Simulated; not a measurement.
# Ga in [Ar] 3d10 4s2 4p1: an all-electron calculation

Wanted: eigenvalues, radial structure and energy terms of neutral gallium.

Method: scalar-relativistic Kohn-Sham, PBEsol, spin-polarised, spherical densities, finite nucleus; open shells are filled with parallel spins first. Code: a radial shooting solver on a logarithmic mesh, Libxc functionals.

**What was measured.**

NIST reports: ionisation energy of Ga 5.9993 eV.

The runs below are set against these values where they give the same quantity.

## 1. The atom as given

* element: gallium (Z = 31)
* charge: 0
* electrons: 31
* configuration: [Ar] 3d10 4s2 4p1
* nuclear rms radius: 3.9973 fm

The outer shells:

Ga
```
[Ar] core
3d [↑↓][↑↓][↑↓][↑↓][↑↓]
4s [↑↓]
4p [↑ ][  ][  ]
```

In the logs a row gives level, spin channel, occupation and eigenvalue; Etot, Ekin, Encl (electron-nucleus), Eh (Hartree) and Exc are energies, all in hartree; err is the last residual, it the number of iterations.

## 2. The calculation

The run's settings:

```text
Z 31
configuration [Ar] 3d10 4s2 4p1
relativity scalar-relativistic
functional pbe_sol,pbe_sol
spin polarised
nucleus finite rms 3.9973 fm
c 137.035999084
```

The run is started by

```
python run_ks.py task.json out
```

The same process makes all the runs of this session.

Output:

```text
1s      1   1.0000        -375.61261570
2s      1   1.0000         -46.34536150
2p      1   3.0000         -40.35658160
3s      1   1.0000          -5.42804344
3p      1   3.0000          -3.62398518
3d      1   5.0000          -0.70250629
4s      1   1.0000          -0.33932288
4p      1   1.0000          -0.10553266
1s      2   1.0000        -375.61192570
2s      2   1.0000         -46.34538035
2p      2   3.0000         -40.35621717
3s      2   1.0000          -5.42766259
3p      2   3.0000          -3.62341839
3d      2   5.0000          -0.70029492
4s      2   1.0000          -0.31323953
4p      2   0.0000          -0.07632561
Etot -1942.4556225983802
Ekin 1975.2584140419806
Encl -4682.804469292778
Eh 839.0636881851573
Exc -73.97325553274011
err 4.829057345440899e-09
it 16
```

It took 0.18 s on 1 thread of Arm Neoverse V2, shared host; peak memory 0.23 GiB.

Residual by iteration: 3.0e+00, 1.6e+00, 5.3e-01, 2.0e-01, 2.0e-01, 6.9e-02, 5.9e-04, 7.3e-05, 1.6e-04, 2.4e-05, 5.5e-06, 1.2e-06, 2.2e-08, 1.2e-08, 4.8e-09, 4.8e-09.

## 3. Radial structure

From the orbitals of this run (lengths in bohr):

| level | occupation | energy (eV) | <r> | outermost maximum (interpolated) | 90 % within | nodes |
| --- | --- | --- | --- | --- | --- | --- |
| 1s up | 1 | -10220.9 | 0.04863 | 0.0318 | 0.0869 | 0 |
| 1s down | 1 | -10220.9 | 0.04863 | 0.0318 | 0.0869 | 0 |
| 2s down | 1 | -1261.1 | 0.2180 | 0.183 | 0.337 | 1 |
| 2s up | 1 | -1261.1 | 0.2180 | 0.183 | 0.337 | 1 |
| 2p up | 3 | -1098.2 | 0.1908 | 0.146 | 0.312 | 0 |
| 2p down | 3 | -1098.1 | 0.1908 | 0.146 | 0.312 | 0 |
| 3s up | 1 | -147.70 | 0.6524 | 0.565 | 0.977 | 2 |
| 3s down | 1 | -147.69 | 0.6523 | 0.565 | 0.977 | 2 |
| 3p up | 3 | -98.614 | 0.6796 | 0.567 | 1.05 | 1 |
| 3p down | 3 | -98.598 | 0.6795 | 0.567 | 1.05 | 1 |
| 3d up | 5 | -19.116 | 0.8128 | 0.533 | 1.41 | 0 |
| 3d down | 5 | -19.056 | 0.8089 | 0.533 | 1.40 | 0 |
| 4s up | 1 | -9.233 | 2.349 | 1.90 | 3.59 | 3 |
| 4s down | 1 | -8.524 | 2.328 | 1.88 | 3.56 | 3 |
| 4p up | 1 | -2.872 | 3.347 | 2.55 | 5.32 | 2 |
| 4p down | 0 | -2.077 | 3.397 | 2.52 | 5.46 | 2 |

Radial density 4πr²ρ:

| r (bohr) | 4πr²ρ (e/bohr) |
| --- | --- |
| 0.00162 | 0.7178 |
| 0.00247 | 1.555 |
| 0.00378 | 3.275 |
| 0.00577 | 6.611 |
| 0.00882 | 12.50 |
| 0.0135 | 21.43 |
| 0.0208 | 31.84 |
| 0.0317 | 37.85 |
| 0.0485 | 34.84 |
| 0.0741 | 30.49 |
| 0.113 | 38.45 |
| 0.173 | 42.79 |
| 0.264 | 26.25 |
| 0.404 | 22.76 |
| 0.617 | 25.55 |
| 0.943 | 12.27 |
| 1.45 | 3.563 |
| 2.22 | 1.588 |
| 3.39 | 0.6131 |
| 5.18 | 0.1182 |
| 7.92 | 0.01049 |

Electron localisation function: r (bohr), ELF and a bar.

```
  0.00162  1.00 ##############################
  0.00247  1.00 ##############################
  0.00378  1.00 ##############################
  0.00577  1.00 ##############################
  0.00882  1.00 ##############################
   0.0135  1.00 ##############################
   0.0208  0.99 ##############################
   0.0317  0.96 #############################
   0.0485  0.68 ####################
   0.0741  0.29 #########
    0.113  0.57 #################
    0.173  0.80 ########################
    0.264  0.39 ############
    0.404  0.39 ############
    0.617  0.77 #######################
    0.943  0.58 #################
     1.45  0.20 ######
     2.22  0.45 #############
     3.39  0.62 ###################
     5.18  0.22 #######
     7.92  0.02 #
```

Slater integrals of the outer shells (eV):

| integral | shells | value |
| --- | --- | --- |
| F0 | 4p, 4p | 7.411 |
| F2 | 4p, 4p | 3.708 |
| F0 | 4p, 4s | 8.563 |
| G1 | 4p, 4s | 5.159 |
| F0 | 4p, 3d | 9.930 |
| F2 | 4p, 3d | 1.629 |
| G1 | 4p, 3d | 0.637 |
| G3 | 4p, 3d | 0.512 |
| F0 | 4p, 3p | 10.019 |
| F2 | 4p, 3p | 1.292 |

X-ray form factor f at sin θ/λ (1/Å): 0.05: 30.32, 0.15: 26.79, 0.25: 23.10, 0.4: 18.19, 0.6: 12.99, 1: 7.73, 1.5: 5.62.

## 4. Summary of results

```
                        quantity                   value
                    total energy     -1942.45562 hartree
exchange-correlation share of it                  3.81 %
                            −T/E                  1.0169
          highest occupied level        4p up, -2.872 eV
    most extended occupied level  4p up, <r> = 3.35 bohr
 radius at density 0.001 e/bohr³               4.40 bohr
    maxima of the radial density                       3
         ionisation energy, NIST         5.999 (exp.) eV
```

4 principal shells are occupied and 3 maxima appear in the radial density; where shells overlap, one shows as a shoulder or not at all. Relativity lifts −T/E to 1.017. Minus the highest eigenvalue, 2.872 eV, is 48 % of the tabulated ionisation energy (5.999 eV); the potential of a semilocal functional falls off too fast, so its top eigenvalue is too shallow. Open shells are spherical and high-spin; term and fine-structure splittings are not resolved.
